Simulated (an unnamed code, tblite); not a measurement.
**WO(OMe)4 (C4H12O5W): charged states by level of theory**

What does removing or adding an electron cost or gain for WO(OMe)4 (C4H12O5W)? Each charged state is run at several levels.

Program: unnamed code, Gaussian basis. Level of theory: as each input shows. These are calculated values, not measurements.

Plan: charge +1 doublet, at the geometry of the singlet (PBE0-D4/def2-TZVP, PBE-D4/def2-TZVP, r2SCAN0-D4/def2-TZVP); charge -1 doublet, at the geometry of the singlet (PBE0-D4/def2-TZVP, PBE-D4/def2-TZVP, r2SCAN0-D4/def2-TZVP); the starting singlet's energies come from earlier runs.

2 further runs of the same task are left out: 2 set aside as unsound or not needed. Runs told in other sessions of the task aren't counted.

## (1) The geometry

The singlet was relaxed beforehand with PBE-D4/def2-SVP.

22 atoms, charge 0, spin multiplicity 1.

Atoms are counted from 1 here; the program's logs count them from 0.

Bond lengths: W1–O2 1.721 Å, W1–O3 1.915 Å, W1–O8 1.934 Å, W1–O13 1.915 Å, W1–O18 1.934 Å, O3–C4 1.403 Å, C4–H5 1.115 Å, C4–H6 1.111 Å, C4–H7 1.115 Å, O8–C9 1.409 Å, C9–H10 1.114 Å, C9–H11 1.111 Å, C9–H12 1.113 Å, O13–C14 1.403 Å, C14–H15 1.115 Å, C14–H16 1.111 Å, C14–H17 1.114 Å, O18–C19 1.409 Å and more. Angles: O2–W1–O3 100.4°, O2–W1–O8 114.0°, O2–W1–O13 100.4°, O2–W1–O18 114.0°, O3–W1–O8 84.6°, O3–W1–O13 159.3°, O3–W1–O18 87.0°, O8–W1–O13 87.0°, O8–W1–O18 132.0°, O13–W1–O18 84.6°, W1–O3–C4 132.0°, O3–C4–H5 111.7°, O3–C4–H6 109.6°, O3–C4–H7 109.8°, H5–C4–H6 108.4°, H5–C4–H7 108.2°, H6–C4–H7 109.0°, W1–O8–C9 131.5° and more.

Formally the metal is d0. W takes a core potential in the def2 sets. No spin-orbit coupling is included.

## (2) Charge +1 doublet at the fixed geometry, PBE0-D4/def2-TZVP

Input file in.yaml:

```yaml
crystal:
  periodic: [false, false, false]
  atoms:
    - {symbol: W, position_ang: [-0.012292, 0.002784, 0.916756]}
    - {symbol: O, position_ang: [-0.034578, 0.008614, 2.638082]}
    - {symbol: O, position_ang: [1.823681, -0.437094, 0.597835]}
    - {symbol: C, position_ang: [2.630121, -0.327433, -0.544409]}
    - {symbol: H, position_ang: [2.264222, -0.978851, -1.372448]}
    - {symbol: H, position_ang: [3.670552, -0.627297, -0.297179]}
    - {symbol: H, position_ang: [2.632216, 0.726933, -0.905574]}
    - {symbol: O, position_ang: [0.449222, 1.707848, 0.130143]}
    - {symbol: C, position_ang: [-0.193277, 2.960864, 0.174396]}
    - {symbol: H, position_ang: [-1.299104, 2.847696, 0.244743]}
    - {symbol: H, position_ang: [0.051536, 3.536566, -0.744305]}
    - {symbol: H, position_ang: [0.148948, 3.546377, 1.056791]}
    - {symbol: O, position_ang: [-1.839341, 0.440348, 0.547427]}
    - {symbol: C, position_ang: [-2.614961, 0.324234, -0.615329]}
    - {symbol: H, position_ang: [-2.226351, 0.970196, -1.437254]}
    - {symbol: H, position_ang: [-3.661349, 0.626419, -0.397948]}
    - {symbol: H, position_ang: [-2.608356, -0.732331, -0.969863]}
    - {symbol: O, position_ang: [-0.452902, -1.707654, 0.129915]}
    - {symbol: C, position_ang: [0.188510, -2.960121, 0.198562]}
    - {symbol: H, position_ang: [1.292097, -2.846160, 0.296832]}
    - {symbol: H, position_ang: [-0.032260, -3.541650, -0.722551]}
    - {symbol: H, position_ang: [-0.176325, -3.540289, 1.075387]}
basis:
  gaussian: {orbitals: def2-TZVP}
total_charge: 1
magnetization: {spin_polarized: true, initial_magnetization: 1}
hamiltonian: {xc: pbe0, dispersion: d4}
scf: {omitted_lower_state_checks: [starts]}
output: {orbitals: {seedname: orbitals}}
```

Run with:

```console
dft run in.yaml --threads 4 --pin off --events-out ev --progress --plain --max-ram 6963MiB
```

The program printed:

```text
Functional definition: PBE0
  name "PBE0"
  cite "Adamo & Barone, J. Chem. Phys. 110, 6158 (1999) doi:10.1063/1.478522"
  cite "Perdew, Burke & Ernzerhof, Phys. Rev. Lett. 77, 3865 (1996) doi:10.1103/PhysRevLett.77.3865"
  parent pbe
  parameter a = 0.25
  parameter kappa = 0.804
  parameter beta = 0.06672455060314922
  exchange = (1 - a)*pbe_x(kappa = kappa, mu = beta*pi^2/3) + a*exact_x
  correlation = pbe_c(beta = beta)
these checks for a lower state are left out or cut short: starts
2403 factors; their error is unknown
mean field evaluation 1: about -16359.6519 eV, gradient 9.1e1 eV
mean field evaluation 2: about -16179.6693 eV, gradient 2.3e2 eV
mean field evaluation 4: about -16380.6024 eV, gradient 4.7e1 eV
mean field evaluation 8: about -16389.0860 eV, gradient 2.9e0 eV
mean field evaluation 16: about -16389.1475 eV, gradient 4.6e-2 eV
mean field evaluation 32: about -16389.1475 eV, gradient 1.8e-3 eV
mean field -16389.14752867 eV, -602.2900627156 hartree, gradient 6.3e-6 eV, S^2 0.769942; 0 other end points of the search recorded, 0 dependent functions left out
reference -16389.14757116 eV, -602.2900642770 hartree; 45, 44 occupied and 346, 347 virtual orbitals, 2403 factors
Total energy: -16389.61928714 eV, -602.3073995193 hartree
Checks for a lower state left out: starts
```

Wall time 2.7 min (4 threads of Arm Neoverse V2, shared host); peak memory 2.3 GiB.

HOMO -12.45 eV, LUMO -11.20 eV (over both spins); ⟨S²⟩ 0.770 (pure: 0.75).

## (3) Charge +1 doublet at the fixed geometry, PBE-D4/def2-TZVP

start.molden holds the orbitals of an earlier run on this state, given as this run's starting guess.

in.yaml: that of step 2 with these lines changed.

```diff
@@ -26,6 +26,6 @@
 basis:
-  gaussian: {orbitals: def2-TZVP}
+  gaussian: {orbitals: def2-TZVP, initial_orbitals: start.molden}
 total_charge: 1
 magnetization: {spin_polarized: true, initial_magnetization: 1}
-hamiltonian: {xc: pbe0, dispersion: d4}
+hamiltonian: {xc: pbe, dispersion: d4}
 scf: {omitted_lower_state_checks: [starts]}
```

The command is unchanged.

The program printed:

```text
Functional definition: PBE
  name "PBE"
  cite "Perdew, Burke & Ernzerhof, Phys. Rev. Lett. 77, 3865 (1996) doi:10.1103/PhysRevLett.77.3865"
  parent pbe
  parameter kappa = 0.804
  parameter beta = 0.06672455060314922
  exchange = pbe_x(kappa = kappa, mu = beta*pi^2/3)
  correlation = pbe_c(beta = beta)
these checks for a lower state are left out or cut short: starts
2327 factors; their error is unknown
mean field evaluation 1: about -16391.3482 eV, gradient 1.0e1 eV
mean field evaluation 2: about -16391.6590 eV, gradient 3.3e-1 eV
mean field evaluation 4: about -16391.6193 eV, gradient 8.5e-3 eV
mean field evaluation 8: about -16391.6193 eV, gradient 2.5e-5 eV
mean field evaluation 16: about -16391.6193 eV, gradient 1.6e-6 eV
mean field -16391.61933757 eV, -602.3809000172 hartree, gradient 1.6e-6 eV, S^2 0.754570; 0 other end points of the search recorded, 0 dependent functions left out
reference -16391.61939472 eV, -602.3809021172 hartree; 45, 44 occupied and 346, 347 virtual orbitals, 2327 factors
Total energy: -16392.16495361 eV, -602.4009510365 hartree
Checks for a lower state left out: starts
```

Wall time 21 s (4 threads of Arm Neoverse V2, shared host); peak memory 0.99 GiB.

Report: HOMO -11.34 eV, LUMO -11.32 eV (over both spins); ⟨S²⟩ 0.755 (pure: 0.75).

## (4) Charge +1 doublet at the fixed geometry, r2SCAN0-D4/def2-TZVP

in.yaml: that of step 3 with these lines changed.

```diff
@@ -29,3 +29,3 @@
 magnetization: {spin_polarized: true, initial_magnetization: 1}
-hamiltonian: {xc: pbe, dispersion: d4}
+hamiltonian: {xc: {name: r2SCAN0}, dispersion: d4}
 scf: {omitted_lower_state_checks: [starts]}
```

The command is unchanged.

The program printed, shortened:

```text
Functional definition: r2SCAN0
  name "r2SCAN0"
  cite "Bursch, Neugebauer, Ehlert & Grimme, J. Chem. Phys. 156, 134105 (2022) doi:10.1063/5.0086040"
  cite "Furness, Kaplan, Ning, Perdew & Sun, J. Phys. Chem. Lett. 11, 8208 (2020) doi:10.1021/acs.jpclett.0c02405"
  cite "Furness, Kaplan, Ning, Perdew & Sun, J. Phys. Chem. Lett. 11, 9248 (2020) doi:10.1021/acs.jpclett.0c03077"
  parent r2scan
[...]
2403 factors; their error is unknown
[...]
mean field -16395.11094865 eV, -602.5092143574 hartree, gradient 6.0e-6 eV, S^2 0.786377; 0 other end points of the search recorded, 0 dependent functions left out
reference -16395.11096472 eV, -602.5092149481 hartree; 45, 44 occupied and 346, 347 virtual orbitals, 2403 factors
Total energy: -16395.28770062 eV, -602.5157098727 hartree
Checks for a lower state left out: starts
```

Run time: 6.8 min. Hardware: 4 threads of Arm Neoverse V2, shared host; peak memory 2.4 GiB.

From the report: HOMO -12.60 eV, LUMO -11.25 eV (over both spins); ⟨S²⟩ 0.786 (pure: 0.75).

## (5) Vertical ionisation energy

Charged state less starting state, singlet to doublet; the starting state's energies are those of its earlier runs.

| level | vertical ionisation energy (eV) | time |
| --- | --- | --- |
| PBE-D4/def2-TZVP | +8.94 | 28 s |
| PBE0-D4/def2-TZVP | +9.63 | 2.9 min |
| r2SCAN0-D4/def2-TZVP | +9.78 | 7.2 min |

Times add the two runs; a level without a time comes out of a correlated run.

Beside −ε(HOMO) of the starting state:

| level | −ε(HOMO) (eV) | by difference (eV) | mismatch (eV) |
| --- | --- | --- | --- |
| PBE-D4/def2-TZVP | 6.46 | 8.94 | -2.48 |
| PBE0-D4/def2-TZVP | 8.01 | 9.63 | -1.62 |
| r2SCAN0-D4/def2-TZVP | 8.26 | 9.78 | -1.52 |

## (6) Charge -1 doublet at the fixed geometry, PBE0-D4/def2-TZVP

in.yaml: that of step 4 with these lines changed.

```diff
@@ -26,6 +26,6 @@
 basis:
-  gaussian: {orbitals: def2-TZVP, initial_orbitals: start.molden}
-total_charge: 1
+  gaussian: {orbitals: def2-TZVP}
+total_charge: -1
 magnetization: {spin_polarized: true, initial_magnetization: 1}
-hamiltonian: {xc: {name: r2SCAN0}, dispersion: d4}
+hamiltonian: {xc: pbe0, dispersion: d4}
 scf: {omitted_lower_state_checks: [starts]}
```

Launched as before.

The program printed, shortened:

```text
Functional definition: PBE0
  name "PBE0"
  cite "Adamo & Barone, J. Chem. Phys. 110, 6158 (1999) doi:10.1063/1.478522"
  cite "Perdew, Burke & Ernzerhof, Phys. Rev. Lett. 77, 3865 (1996) doi:10.1103/PhysRevLett.77.3865"
  parent pbe
[...]
2403 factors; their error is unknown
[...]
mean field -16399.32415194 eV, -602.6640467226 hartree, gradient 2.8e-5 eV, S^2 0.753834; 0 other end points of the search recorded, 0 dependent functions left out
reference -16399.32420448 eV, -602.6640486533 hartree; 46, 45 occupied and 345, 346 virtual orbitals, 2403 factors
Total energy: -16399.86911105 eV, -602.6840736004 hartree
Checks for a lower state left out: starts
```

It took 40 s on 4 threads of Arm Neoverse V2, shared host; peak memory 2.1 GiB.

From the report: HOMO 1.06 eV, LUMO 4.28 eV (over both spins); ⟨S²⟩ 0.754 (pure: 0.75). Doubts: highest occupied level lies above zero.

## (7) Charge -1 doublet at the fixed geometry, PBE-D4/def2-TZVP

in.yaml: that of step 6 with these lines changed.

```diff
@@ -26,6 +26,6 @@
 basis:
-  gaussian: {orbitals: def2-TZVP}
+  gaussian: {orbitals: def2-TZVP, initial_orbitals: start.molden}
 total_charge: -1
 magnetization: {spin_polarized: true, initial_magnetization: 1}
-hamiltonian: {xc: pbe0, dispersion: d4}
+hamiltonian: {xc: pbe, dispersion: d4}
 scf: {omitted_lower_state_checks: [starts]}
```

Launched as before.

The program printed:

```text
Functional definition: PBE
  name "PBE"
  cite "Perdew, Burke & Ernzerhof, Phys. Rev. Lett. 77, 3865 (1996) doi:10.1103/PhysRevLett.77.3865"
  parent pbe
  parameter kappa = 0.804
  parameter beta = 0.06672455060314922
  exchange = pbe_x(kappa = kappa, mu = beta*pi^2/3)
  correlation = pbe_c(beta = beta)
these checks for a lower state are left out or cut short: starts
2327 factors; their error is unknown
mean field evaluation 1: about -16400.3734 eV, gradient 1.0e1 eV
mean field evaluation 2: about -16400.6892 eV, gradient 3.5e-1 eV
mean field evaluation 4: about -16400.6489 eV, gradient 1.5e-2 eV
mean field evaluation 8: about -16400.6489 eV, gradient 1.5e-5 eV
mean field -16400.64886123 eV, -602.7127288910 hartree, gradient 1.5e-5 eV, S^2 0.752595; 0 other end points of the search recorded, 0 dependent functions left out
reference -16400.64892984 eV, -602.7127314126 hartree; 46, 45 occupied and 345, 346 virtual orbitals, 2327 factors
Total energy: -16401.27867146 eV, -602.7358739902 hartree
Checks for a lower state left out: starts
```

It took 13 s on 4 threads of Arm Neoverse V2, shared host; peak memory 0.94 GiB.

From the report: HOMO 2.58 eV, LUMO 3.54 eV (over both spins); ⟨S²⟩ 0.753 (pure: 0.75). Doubts: highest occupied level lies above zero.

## (8) Charge -1 doublet at the fixed geometry, r2SCAN0-D4/def2-TZVP

in.yaml: that of step 7 with these lines changed.

```diff
@@ -29,3 +29,3 @@
 magnetization: {spin_polarized: true, initial_magnetization: 1}
-hamiltonian: {xc: pbe, dispersion: d4}
+hamiltonian: {xc: {name: r2SCAN0}, dispersion: d4}
 scf: {omitted_lower_state_checks: [starts]}
```

Launched as before.

The program printed, shortened:

```text
Functional definition: r2SCAN0
  name "r2SCAN0"
  cite "Bursch, Neugebauer, Ehlert & Grimme, J. Chem. Phys. 156, 134105 (2022) doi:10.1063/5.0086040"
  cite "Furness, Kaplan, Ning, Perdew & Sun, J. Phys. Chem. Lett. 11, 8208 (2020) doi:10.1021/acs.jpclett.0c02405"
  cite "Furness, Kaplan, Ning, Perdew & Sun, J. Phys. Chem. Lett. 11, 9248 (2020) doi:10.1021/acs.jpclett.0c03077"
  parent r2scan
[...]
2403 factors; their error is unknown
[...]
mean field -16405.60456376 eV, -602.8948475999 hartree, gradient 1.8e-5 eV, S^2 0.755282; 0 other end points of the search recorded, 0 dependent functions left out
reference -16405.60458124 eV, -602.8948482425 hartree; 46, 45 occupied and 345, 346 virtual orbitals, 2403 factors
Total energy: -16405.81110802 eV, -602.9024379616 hartree
Checks for a lower state left out: starts
```

Run time: 43 s. Hardware: 4 threads of Arm Neoverse V2, shared host; peak memory 2.3 GiB.

From the report: HOMO 0.78 eV, LUMO 4.67 eV (over both spins); ⟨S²⟩ 0.755 (pure: 0.75). Doubts: highest occupied level lies above zero.

## (9) Vertical electron affinity

Starting state less charged state (positive: the electron is bound), singlet to doublet; the starting state's energies are those of its earlier runs.

| level | vertical electron affinity (eV) | time |
| --- | --- | --- |
| PBE-D4/def2-TZVP | +0.17 | 19 s |
| PBE0-D4/def2-TZVP | +0.62 | 52 s |
| r2SCAN0-D4/def2-TZVP | +0.74 | 68 s |

Times add the two runs; a level without a time comes out of a correlated run.

Beside −ε(LUMO) of the starting state:

| level | −ε(LUMO) (eV) | by difference (eV) | mismatch (eV) |
| --- | --- | --- | --- |
| PBE-D4/def2-TZVP | 2.82 | 0.17 | +2.65 |
| PBE0-D4/def2-TZVP | 2.16 | 0.62 | +1.54 |
| r2SCAN0-D4/def2-TZVP | 2.14 | 0.74 | +1.40 |

## (10) Summary of results

```
                                            quantity                                  value
vertical ionisation energy, functionals in def2-TZVP  8.94 (PBE-D4) to 9.78 eV (r2SCAN0-D4)
vertical electron affinity, functionals in def2-TZVP  0.17 (PBE-D4) to 0.74 eV (r2SCAN0-D4)
```

**Reading.** The vertical ionisation energy spans 8.94 to 9.78 eV over the functionals. −ε(HOMO) misses the level's own difference by -1.52 eV at best (r2SCAN0-D4) and -2.48 eV at worst (PBE-D4). The vertical electron affinity spans 0.17 to 0.74 eV over the functionals. The anion's highest level lies above zero where self-interaction lifts it, so diffuse functions weigh on these values. −ε(LUMO) misses the level's own difference by +1.40 eV at best (r2SCAN0-D4) and +2.65 eV at worst (PBE-D4). The charged states' spins were chosen beforehand and needn't be their lowest.

The anion's highest level is positive in at least one run, so there the basis alone may hold the extra electron.
